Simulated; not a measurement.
# C2H10NSbSi: one molecule under many settings

Aim: run C2H10NSbSi under a spread of inputs, and see what each costs and gives.

Computed with an electronic-structure code, Gaussian basis. Level: the settings change from run to run.

### Step 1. The relaxed structure

The structure was relaxed beforehand with PBE0-D4 in a triple-zeta def2 set. Sb takes a core potential in def2 sets; no spin-orbit term is included.

SMILES `C[N](C)[SbH][SiH3]`, 15 atoms, charge 0, spin multiplicity 1.

Atoms are counted from 1 here; the program's logs count them from 0.

Bond lengths: C1–N2 1.447 Å, C1–H6 1.103 Å, C1–H7 1.093 Å, C1–H8 1.097 Å, N2–C3 1.443 Å, N2–Sb4 2.042 Å, C3–H9 1.091 Å, C3–H10 1.098 Å, C3–H11 1.103 Å, Sb4–Si5 2.579 Å, Sb4–H12 1.727 Å, Si5–H13 1.487 Å, Si5–H14 1.489 Å, Si5–H15 1.487 Å. Angles: N2–C1–H6 113.7°, N2–C1–H7 110.7°, N2–C1–H8 109.5°, H6–C1–H7 108.0°, H6–C1–H8 107.2°, H7–C1–H8 107.5°, C1–N2–C3 111.7°, C1–N2–Sb4 114.1°, C3–N2–Sb4 118.1°, N2–C3–H9 110.9°, N2–C3–H10 109.6°, N2–C3–H11 113.3°, H9–C3–H10 107.6°, H9–C3–H11 107.8°, H10–C3–H11 107.4°, N2–Sb4–Si5 96.3°, N2–Sb4–H12 98.0°, Si5–Sb4–H12 90.7° and more.

### Step 2. RPBE/def2-SVPD

Options: D3(BJ) dispersion.

in.yaml

```yaml
crystal:
  periodic: [false, false, false]
  atoms:
    - {symbol: C, position_ang: [0.137782, 1.150092, 1.950345]}
    - {symbol: N, position_ang: [0.225761, 0.477177, 0.672196]}
    - {symbol: C, position_ang: [0.762386, -0.855963, 0.806776]}
    - {symbol: Sb, position_ang: [-1.408341, 0.741185, -0.524226]}
    - {symbol: Si, position_ang: [-0.328483, -0.168049, -2.682372]}
    - {symbol: H, position_ang: [-0.491302, 0.621763, 2.686800]}
    - {symbol: H, position_ang: [-0.261373, 2.159755, 1.828621]}
    - {symbol: H, position_ang: [1.140534, 1.241597, 2.386084]}
    - {symbol: H, position_ang: [0.901864, -1.319535, -0.171229]}
    - {symbol: H, position_ang: [1.743763, -0.809935, 1.296044]}
    - {symbol: H, position_ang: [0.124177, -1.525415, 1.408599]}
    - {symbol: H, position_ang: [-2.166900, -0.783621, -0.235075]}
    - {symbol: H, position_ang: [0.672460, 0.812695, -3.178730]}
    - {symbol: H, position_ang: [-1.409131, -0.303472, -3.697275]}
    - {symbol: H, position_ang: [0.334801, -1.489074, -2.517057]}
basis:
  gaussian: {orbitals: def2-SVPD}
hamiltonian: {xc: {name: RPBE}, dispersion: d3bj}
output: {forces: true}
```

Command:

```
$ dft run in.yaml --threads 4 --pin off --events-out ev --progress --plain --max-ram 11315MiB
```

Standard output (excerpt; [...] marks lines left out):

```text
Functional definition: RPBE
  name "RPBE"
  cite "Hammer, Hansen & Nørskov, Phys. Rev. B 59, 7413 (1999) doi:10.1103/PhysRevB.59.7413"
  cite "Perdew, Burke & Ernzerhof, Phys. Rev. Lett. 77, 3865 (1996) doi:10.1103/PhysRevLett.77.3865"
[...]
1745 factors; their error is unknown
[...]
mean field -18137.77126674 eV, -666.5507998297 hartree, gradient 2.7e-5 eV, S^2 0.000000; 0 other end points of the search recorded, 0 dependent functions left out
[...]
reference -18137.77132199 eV, -666.5508018600 hartree; 33, 33 occupied and 163, 163 virtual orbitals, 1745 factors
Total energy: -18139.94108131 eV, -666.6305390445 hartree
Atom 0 at     0.137782     1.150092     1.950345 Å, force    -0.056330     0.044318    -0.115969 eV/Å
Atom 1 at     0.225761     0.477177     0.672196 Å, force     0.569754     0.036238     0.106550 eV/Å
Atom 2 at     0.762386    -0.855963     0.806776 Å, force    -0.036153     0.037046    -0.141406 eV/Å
Atom 3 at    -1.408341     0.741185    -0.524226 Å, force    -0.448961     0.455757    -0.481128 eV/Å
Atom 4 at    -0.328483    -0.168049    -2.682372 Å, force    -0.126219     0.057667     0.351085 eV/Å
Atom 5 at    -0.491302     0.621763     2.686800 Å, force    -0.282334    -0.247191     0.309386 eV/Å
Atom 6 at    -0.261373     2.159755     1.828621 Å, force    -0.190961     0.419276    -0.068859 eV/Å
Atom 7 at     1.140534     1.241597     2.386084 Å, force     0.432354     0.031221     0.184220 eV/Å
Atom 8 at     0.901864    -1.319535    -0.171229 Å, force     0.023365    -0.168569    -0.406145 eV/Å
Atom 9 at     1.743763    -0.809935     1.296044 Å, force     0.415755     0.023296     0.214159 eV/Å
Atom 10 at     0.124177    -1.525415     1.408599 Å, force    -0.299639    -0.276270     0.262662 eV/Å
Atom 11 at    -2.166900    -0.783621    -0.235075 Å, force    -0.116292    -0.330677     0.041936 eV/Å
Atom 12 at     0.672460     0.812695    -3.178730 Å, force     0.201361     0.209193    -0.087868 eV/Å
Atom 13 at    -1.409131    -0.303472    -3.697275 Å, force    -0.222187    -0.023289    -0.199382 eV/Å
Atom 14 at     0.334801    -1.489074    -2.517057 Å, force     0.136488    -0.268016     0.030759 eV/Å
Dipole moment:    -0.001080     0.001255     0.126073 e Å
```

It took 3 s on 4 threads of Arm Neoverse V2, shared host; peak memory 0.28 GiB.

Largest force 0.800 eV/Å, dipole 0.61 D.

### Step 3. SVWN5/ANO-RCC-VTZP

Set apart from the defaults: coordinates scaled by 1.05, the search for lower states set to off.

in.yaml

```yaml
crystal:
  periodic: [false, false, false]
  atoms:
    - {symbol: C, position_ang: [0.144671, 1.207597, 2.047862]}
    - {symbol: N, position_ang: [0.237049, 0.501036, 0.705806]}
    - {symbol: C, position_ang: [0.800505, -0.898761, 0.847115]}
    - {symbol: Sb, position_ang: [-1.478758, 0.778244, -0.550438]}
    - {symbol: Si, position_ang: [-0.344907, -0.176452, -2.816490]}
    - {symbol: H, position_ang: [-0.515867, 0.652852, 2.821140]}
    - {symbol: H, position_ang: [-0.274441, 2.267743, 1.920052]}
    - {symbol: H, position_ang: [1.197561, 1.303676, 2.505389]}
    - {symbol: H, position_ang: [0.946957, -1.385512, -0.179791]}
    - {symbol: H, position_ang: [1.830951, -0.850432, 1.360846]}
    - {symbol: H, position_ang: [0.130386, -1.601685, 1.479029]}
    - {symbol: H, position_ang: [-2.275245, -0.822802, -0.246829]}
    - {symbol: H, position_ang: [0.706083, 0.853330, -3.337666]}
    - {symbol: H, position_ang: [-1.479588, -0.318646, -3.882139]}
    - {symbol: H, position_ang: [0.351542, -1.563528, -2.642910]}
basis:
  gaussian: {orbitals: ANO-RCC-VTZP}
hamiltonian: {xc: {name: SVWN5}}
scf: {lower_state_search: off}
output: {forces: true}
```

Launched as before.

Standard output (excerpt; [...] marks lines left out):

```text
Functional definition: SVWN5
  name "SVWN5"
  cite "Dirac, Proc. Camb. Phil. Soc. 26, 376 (1930) doi:10.1017/S0305004100016108"
  cite "Slater, Phys. Rev. 81, 385 (1951) doi:10.1103/PhysRev.81.385"
  cite "Vosko, Wilk & Nusair, Can. J. Phys. 58, 1200 (1980) doi:10.1139/p80-159"
[...]
2240 factors; their error is unknown
[...]
mean field -187740.65956295 eV, -6899.3419837488 hartree, gradient 7.6e-6 eV, S^2 0.000000; 0 other end points of the search recorded, 0 dependent functions left out
[...]
reference -187740.65964147 eV, -6899.3419866342 hartree; 47, 47 occupied and 285, 285 virtual orbitals, 2240 factors
Total energy: -187740.65964147 eV, -6899.3419866342 hartree
Relativity: scalar
Atom 0 at     0.144671     1.207597     2.047862 Å, force    -0.082646    -0.456343    -0.567363 eV/Å
Atom 1 at     0.237049     0.501036     0.705806 Å, force     0.004643    -0.647454     1.055083 eV/Å
[...]
Atom 7 at     1.197561     1.303676     2.505389 Å, force    -1.143240    -0.178302    -0.628031 eV/Å
Atom 8 at     0.946957    -1.385512    -0.179791 Å, force    -0.235785     0.660506     1.062608 eV/Å
Atom 9 at     1.830951    -0.850432     1.360846 Å, force    -1.180101     0.076359    -0.562753 eV/Å
Atom 10 at     0.130386    -1.601685     1.479029 Å, force     0.689357     0.810900    -0.679736 eV/Å
Atom 11 at    -2.275245    -0.822802    -0.246829 Å, force     0.393929     0.695469    -0.176723 eV/Å
Atom 12 at     0.706083     0.853330    -3.337666 Å, force    -0.654114    -0.633141     0.323240 eV/Å
Atom 13 at    -1.479588    -0.318646    -3.882139 Å, force     0.691193     0.086816     0.657100 eV/Å
Atom 14 at     0.351542    -1.563528    -2.642910 Å, force    -0.414830     0.834859    -0.085652 eV/Å
Dipole moment:    -0.034808     0.015522     0.126956 e Å
Checks for a lower state left out: stability, starts, cluster_reference, orbital_swaps, neighbouring_geometries, increment
```

Run time: 9 s. Hardware: 4 threads of Arm Neoverse V2, shared host; peak memory 0.96 GiB.

Largest force 1.712 eV/Å, dipole 0.64 D.

### Step 4. PBE/def2-mTZVPP

Set apart from the defaults: unrestricted orbitals.

in.yaml

```yaml
crystal:
  periodic: [false, false, false]
  atoms:
    - {symbol: C, position_ang: [0.137782, 1.150092, 1.950345]}
    - {symbol: N, position_ang: [0.225761, 0.477177, 0.672196]}
    - {symbol: C, position_ang: [0.762386, -0.855963, 0.806776]}
    - {symbol: Sb, position_ang: [-1.408341, 0.741185, -0.524226]}
    - {symbol: Si, position_ang: [-0.328483, -0.168049, -2.682372]}
    - {symbol: H, position_ang: [-0.491302, 0.621763, 2.686800]}
    - {symbol: H, position_ang: [-0.261373, 2.159755, 1.828621]}
    - {symbol: H, position_ang: [1.140534, 1.241597, 2.386084]}
    - {symbol: H, position_ang: [0.901864, -1.319535, -0.171229]}
    - {symbol: H, position_ang: [1.743763, -0.809935, 1.296044]}
    - {symbol: H, position_ang: [0.124177, -1.525415, 1.408599]}
    - {symbol: H, position_ang: [-2.166900, -0.783621, -0.235075]}
    - {symbol: H, position_ang: [0.672460, 0.812695, -3.178730]}
    - {symbol: H, position_ang: [-1.409131, -0.303472, -3.697275]}
    - {symbol: H, position_ang: [0.334801, -1.489074, -2.517057]}
basis:
  gaussian: {orbitals: def2-mTZVPP}
magnetization: {spin_polarized: true, initial_magnetization: 0}
hamiltonian: {xc: {name: PBE}}
output: {forces: true}
```

Same command.

Standard output (excerpt; [...] marks lines left out):

```text
Functional definition: PBE
  name "PBE"
  cite "Perdew, Burke & Ernzerhof, Phys. Rev. Lett. 77, 3865 (1996) doi:10.1103/PhysRevLett.77.3865"
  parent pbe
[...]
1718 factors; their error is unknown
[...]
mean field -18133.63873624 eV, -666.3989321349 hartree, gradient 2.7e-5 eV, S^2 0.000000; 0 other end points of the search recorded, 0 dependent functions left out
[...]
reference -18133.63878842 eV, -666.3989340524 hartree; 33, 33 occupied and 142, 142 virtual orbitals, 1718 factors
Total energy: -18133.63878842 eV, -666.3989340524 hartree
Atom 0 at     0.137782     1.150092     1.950345 Å, force    -0.064568     0.053549     0.147262 eV/Å
Atom 1 at     0.225761     0.477177     0.672196 Å, force     0.536005     0.136550    -0.026127 eV/Å
Atom 2 at     0.762386    -0.855963     0.806776 Å, force     0.023152    -0.158171     0.033705 eV/Å
[...]
Atom 5 at    -0.491302     0.621763     2.686800 Å, force    -0.152062    -0.115601     0.204263 eV/Å
Atom 6 at    -0.261373     2.159755     1.828621 Å, force    -0.094741     0.257448    -0.020461 eV/Å
Atom 7 at     1.140534     1.241597     2.386084 Å, force     0.251807     0.030908     0.108172 eV/Å
Atom 8 at     0.901864    -1.319535    -0.171229 Å, force     0.041454    -0.120197    -0.238628 eV/Å
Atom 9 at     1.743763    -0.809935     1.296044 Å, force     0.248768     0.007215     0.120253 eV/Å
Atom 10 at     0.124177    -1.525415     1.408599 Å, force    -0.146937    -0.182950     0.150661 eV/Å
Atom 11 at    -2.166900    -0.783621    -0.235075 Å, force    -0.125528    -0.237421     0.021845 eV/Å
Atom 12 at     0.672460     0.812695    -3.178730 Å, force     0.096406     0.090262    -0.062590 eV/Å
Atom 13 at    -1.409131    -0.303472    -3.697275 Å, force    -0.098796    -0.015489    -0.112238 eV/Å
Atom 14 at     0.334801    -1.489074    -2.517057 Å, force     0.075188    -0.140241    -0.012153 eV/Å
Dipole moment:    -0.002212    -0.034667     0.147343 e Å
```

Run time: 3.6 s. Hardware: 4 threads of Arm Neoverse V2, shared host; peak memory 0.29 GiB.

Largest force 0.799 eV/Å, dipole 0.73 D, ⟨S²⟩ 0.000.

### Step 5. r2SCAN0/def2-SVPD

Set apart from the defaults: atoms shaken by 0.03 Å, density fitting with def2-universal-jkfit, a grid of angular degree 23.

in.yaml

```yaml
crystal:
  periodic: [false, false, false]
  atoms:
    - {symbol: C, position_ang: [0.146075, 1.145469, 1.990209]}
    - {symbol: N, position_ang: [0.236322, 0.477124, 0.700683]}
    - {symbol: C, position_ang: [0.796244, -0.867031, 0.802212]}
    - {symbol: Sb, position_ang: [-1.364920, 0.731063, -0.530314]}
    - {symbol: Si, position_ang: [-0.349895, -0.184906, -2.734851]}
    - {symbol: H, position_ang: [-0.470858, 0.608813, 2.719649]}
    - {symbol: H, position_ang: [-0.246401, 2.173361, 1.856403]}
    - {symbol: H, position_ang: [1.078795, 1.256014, 2.410219]}
    - {symbol: H, position_ang: [0.913606, -1.358323, -0.163275]}
    - {symbol: H, position_ang: [1.737399, -0.795564, 1.302384]}
    - {symbol: H, position_ang: [0.154877, -1.504812, 1.442465]}
    - {symbol: H, position_ang: [-2.178224, -0.772254, -0.236273]}
    - {symbol: H, position_ang: [0.681763, 0.800407, -3.221372]}
    - {symbol: H, position_ang: [-1.376644, -0.323241, -3.717882]}
    - {symbol: H, position_ang: [0.312192, -1.436260, -2.495662]}
basis:
  gaussian: {orbitals: def2-SVPD, fitting: {mean_field: def2-universal-jkfit}, final_grid: {core_spheres: 8, valence_spheres: 7, degree: 23}}
hamiltonian: {xc: {name: r2SCAN0}}
output: {forces: true}
```

Launched as before.

Standard output (excerpt; [...] marks lines left out):

```text
Functional definition: r2SCAN0
  name "r2SCAN0"
  cite "Bursch, Neugebauer, Ehlert & Grimme, J. Chem. Phys. 156, 134105 (2022) doi:10.1063/5.0086040"
  cite "Furness, Kaplan, Ning, Perdew & Sun, J. Phys. Chem. Lett. 11, 8208 (2020) doi:10.1021/acs.jpclett.0c02405"
  cite "Furness, Kaplan, Ning, Perdew & Sun, J. Phys. Chem. Lett. 11, 9248 (2020) doi:10.1021/acs.jpclett.0c03077"
  parent r2scan
[...]
753 factors; integrals over basis functions are off by at most 3.6e-1 eV
[...]
mean field -18134.61004694 eV, -666.4346271448 hartree, gradient 1.2e-5 eV, S^2 0.000000; 0 other end points of the search recorded, 0 dependent functions left out
[...]
reference -18134.61005848 eV, -666.4346275690 hartree; 33, 33 occupied and 163, 163 virtual orbitals, 753 factors
Total energy: -18134.61005848 eV, -666.4346275690 hartree
[...]
Atom 5 at    -0.470858     0.608813     2.719649 Å, force    -0.303537    -0.079501     0.135038 eV/Å
Atom 6 at    -0.246401     2.173361     1.856403 Å, force    -0.031669    -0.486020     0.093073 eV/Å
Atom 7 at     1.078795     1.256014     2.410219 Å, force     2.674825     0.159802     1.027693 eV/Å
Atom 8 at     0.913606    -1.358323    -0.163275 Å, force     0.042617     0.135031    -0.089290 eV/Å
Atom 9 at     1.737399    -0.795564     1.302384 Å, force     1.097901    -0.065039     0.312041 eV/Å
Atom 10 at     0.154877    -1.504812     1.442465 Å, force     0.053892    -0.133280    -0.157326 eV/Å
Atom 11 at    -2.178224    -0.772254    -0.236273 Å, force     0.122436     0.046914    -0.008113 eV/Å
Atom 12 at     0.681763     0.800407    -3.221372 Å, force    -0.263527    -0.193421     0.079274 eV/Å
Atom 13 at    -1.376644    -0.323241    -3.717882 Å, force    -0.919269    -0.137759    -0.802612 eV/Å
Atom 14 at     0.312192    -1.436260    -2.495662 Å, force     0.455373    -0.993709     0.046851 eV/Å
Dipole moment:     0.024791    -0.068237     0.085964 e Å
```

Wall time 2.8 s (4 threads of Arm Neoverse V2, shared host); peak memory 0.38 GiB.

Largest force 2.883 eV/Å, dipole 0.54 D.

### Step 6. RPA/def2-SVPD

in.yaml

```yaml
crystal:
  periodic: [false, false, false]
  atoms:
    - {symbol: C, position_ang: [0.137782, 1.150092, 1.950345]}
    - {symbol: N, position_ang: [0.225761, 0.477177, 0.672196]}
    - {symbol: C, position_ang: [0.762386, -0.855963, 0.806776]}
    - {symbol: Sb, position_ang: [-1.408341, 0.741185, -0.524226]}
    - {symbol: Si, position_ang: [-0.328483, -0.168049, -2.682372]}
    - {symbol: H, position_ang: [-0.491302, 0.621763, 2.686800]}
    - {symbol: H, position_ang: [-0.261373, 2.159755, 1.828621]}
    - {symbol: H, position_ang: [1.140534, 1.241597, 2.386084]}
    - {symbol: H, position_ang: [0.901864, -1.319535, -0.171229]}
    - {symbol: H, position_ang: [1.743763, -0.809935, 1.296044]}
    - {symbol: H, position_ang: [0.124177, -1.525415, 1.408599]}
    - {symbol: H, position_ang: [-2.166900, -0.783621, -0.235075]}
    - {symbol: H, position_ang: [0.672460, 0.812695, -3.178730]}
    - {symbol: H, position_ang: [-1.409131, -0.303472, -3.697275]}
    - {symbol: H, position_ang: [0.334801, -1.489074, -2.517057]}
basis:
  gaussian: {orbitals: def2-SVPD}
hamiltonian: {xc: {name: PBE}}
correlation: {method: rpa}
```

Launched as before.

Standard output (excerpt; [...] marks lines left out):

```text
Functional definition: PBE
  name "PBE"
  cite "Perdew, Burke & Ernzerhof, Phys. Rev. Lett. 77, 3865 (1996) doi:10.1103/PhysRevLett.77.3865"
  parent pbe
[...]
2035 factors; integrals over basis functions are off by at most 1.1e-3 eV
[...]
mean field -18127.29321509 eV, -666.1657385339 hartree, gradient 3.2e-6 eV, S^2 0.000000; 0 other end points of the search recorded, 0 dependent functions left out
12 core orbitals not correlated: weight in the atoms' cores, before any rotation towards them, 1.000 or more for the frozen orbitals, at most 0.000 for the correlated occupied ones
reference -18066.12794329 eV, -663.9179562547 hartree; 21, 21 occupied and 163, 163 virtual orbitals, 2035 factors
Total energy: -18100.46399486 eV, -665.1797828758 hartree
```

Run time: 7.5 s. Hardware: 4 threads of Arm Neoverse V2, shared host; peak memory 0.7 GiB.

### Step 7. r2SCAN/def2-TZVP

Options: charge +1, multiplicity 2, D4 dispersion, high accuracy.

Edit in.yaml of step 6 so:

```diff
@@ -19,4 +19,7 @@
 basis:
-  gaussian: {orbitals: def2-SVPD}
-hamiltonian: {xc: {name: PBE}}
-correlation: {method: rpa}
+  gaussian: {orbitals: def2-TZVP}
+total_charge: 1
+magnetization: {spin_polarized: true, initial_magnetization: 1}
+hamiltonian: {xc: {name: r2SCAN}, dispersion: d4}
+accuracy: high
+output: {forces: true}
```

Same command.

Standard output (excerpt; [...] marks lines left out):

```text
Functional definition: r2SCAN
  name "r2SCAN"
  cite "Furness, Kaplan, Ning, Perdew & Sun, J. Phys. Chem. Lett. 11, 8208 (2020) doi:10.1021/acs.jpclett.0c02405"
  cite "Furness, Kaplan, Ning, Perdew & Sun, J. Phys. Chem. Lett. 11, 9248 (2020) doi:10.1021/acs.jpclett.0c03077"
  parent r2scan
[...]
4758 factors; integrals over basis functions are off by at most 2.7e-8 eV
[...]
mean field -18135.19171887 eV, -666.4560031940 hartree, gradient 7.6e-8 eV, S^2 0.758546; 3 other end points of the search recorded, 0 dependent functions left out
[...]
reference -18135.19172392 eV, -666.4560033797 hartree; 33, 32 occupied and 207, 208 virtual orbitals, 4758 factors
Total energy: -18135.27923810 eV, -666.4592194663 hartree
Atom 0 at     0.137782     1.150092     1.950345 Å, force     0.754369     1.196568     0.099951 eV/Å
[...]
Atom 5 at    -0.491302     0.621763     2.686800 Å, force     0.058309    -0.194830    -0.346705 eV/Å
Atom 6 at    -0.261373     2.159755     1.828621 Å, force    -0.067701    -0.070460    -0.037736 eV/Å
Atom 7 at     1.140534     1.241597     2.386084 Å, force    -0.051130    -0.145692     0.028226 eV/Å
Atom 8 at     0.901864    -1.319535    -0.171229 Å, force    -0.074417     0.047614     0.042352 eV/Å
Atom 9 at     1.743763    -0.809935     1.296044 Å, force    -0.104431     0.024896     0.108987 eV/Å
Atom 10 at     0.124177    -1.525415     1.408599 Å, force    -0.064490     0.333565     0.039764 eV/Å
Atom 11 at    -2.166900    -0.783621    -0.235075 Å, force     0.441720    -0.067746     0.069427 eV/Å
Atom 12 at     0.672460     0.812695    -3.178730 Å, force    -0.097344     0.044287     0.225606 eV/Å
Atom 13 at    -1.409131    -0.303472    -3.697275 Å, force    -0.074957     0.085635     0.279322 eV/Å
Atom 14 at     0.334801    -1.489074    -2.517057 Å, force    -0.097895     0.062638     0.284910 eV/Å
Dipole moment:     0.464147    -0.211353     0.658305 e Å
```

Wall time 43 s (4 threads of Arm Neoverse V2, shared host); peak memory 2.1 GiB.

Largest force 2.548 eV/Å, ⟨S²⟩ 0.759.

### Step 8. CAM-B3LYP/def2-TZVPD

This run has a grid of angular degree 47, finite nuclei, high accuracy.

Edit in.yaml of step 7 so:

```diff
@@ -19,6 +19,4 @@
 basis:
-  gaussian: {orbitals: def2-TZVP}
-total_charge: 1
-magnetization: {spin_polarized: true, initial_magnetization: 1}
-hamiltonian: {xc: {name: r2SCAN}, dispersion: d4}
+  gaussian: {orbitals: def2-TZVPD, final_grid: {core_spheres: 20, valence_spheres: 16, degree: 47}, nuclear_model: gaussian}
+hamiltonian: {xc: {name: CAM-B3LYP}}
 accuracy: high
```

Same command.

Standard output (excerpt; [...] marks lines left out):

```text
Functional definition: CAM-B3LYP
  name "CAM-B3LYP"
  cite "Yanai, Tew & Handy, Chem. Phys. Lett. 393, 51 (2004) doi:10.1016/j.cplett.2004.06.011"
  cite "Iikura, Tsuneda, Yanai & Hirao, J. Chem. Phys. 115, 3540 (2001) doi:10.1063/1.1383587"
  cite "Becke, Phys. Rev. A 38, 3098 (1988) doi:10.1103/PhysRevA.38.3098"
  cite "Lee, Yang & Parr, Phys. Rev. B 37, 785 (1988) doi:10.1103/PhysRevB.37.785"
  cite "Vosko, Wilk & Nusair, Can. J. Phys. 58, 1200 (1980) doi:10.1139/p80-159"
[...]
  # Exact exchange under (alpha + beta erf(omega r))/r, Becke's under what is left of 1/r.
[...]
5315 factors; integrals over basis functions are off by at most 4.6e-9 eV
950 factors; integrals over basis functions are off by at most 2.0e-9 eV
[...]
mean field -18141.29238293 eV, -666.6801984629 hartree, gradient 3.6e-8 eV, S^2 0.000000; 0 other end points of the search recorded, 0 dependent functions left out
[...]
Atom 5 at    -0.491302     0.621763     2.686800 Å, force     0.034731     0.020585    -0.060736 eV/Å
Atom 6 at    -0.261373     2.159755     1.828621 Å, force     0.034030    -0.071715     0.021353 eV/Å
Atom 7 at     1.140534     1.241597     2.386084 Å, force    -0.078503     0.001873    -0.014595 eV/Å
Atom 8 at     0.901864    -1.319535    -0.171229 Å, force     0.004466     0.020017     0.098376 eV/Å
Atom 9 at     1.743763    -0.809935     1.296044 Å, force    -0.067891    -0.019154    -0.037889 eV/Å
Atom 10 at     0.124177    -1.525415     1.408599 Å, force     0.028729     0.056994    -0.035657 eV/Å
Atom 11 at    -2.166900    -0.783621    -0.235075 Å, force     0.031619     0.081589     0.012584 eV/Å
Atom 12 at     0.672460     0.812695    -3.178730 Å, force    -0.090688    -0.095214     0.036781 eV/Å
Atom 13 at    -1.409131    -0.303472    -3.697275 Å, force     0.105308     0.008427     0.084548 eV/Å
Atom 14 at     0.334801    -1.489074    -2.517057 Å, force    -0.070282     0.136034    -0.012377 eV/Å
Dipole moment:    -0.024582    -0.014745     0.103241 e Å
```

Wall time 38 s (4 threads of Arm Neoverse V2, shared host); peak memory 3.8 GiB.

Largest force 0.220 eV/Å, dipole 0.51 D.

(Part 1 of 2 ends here.)
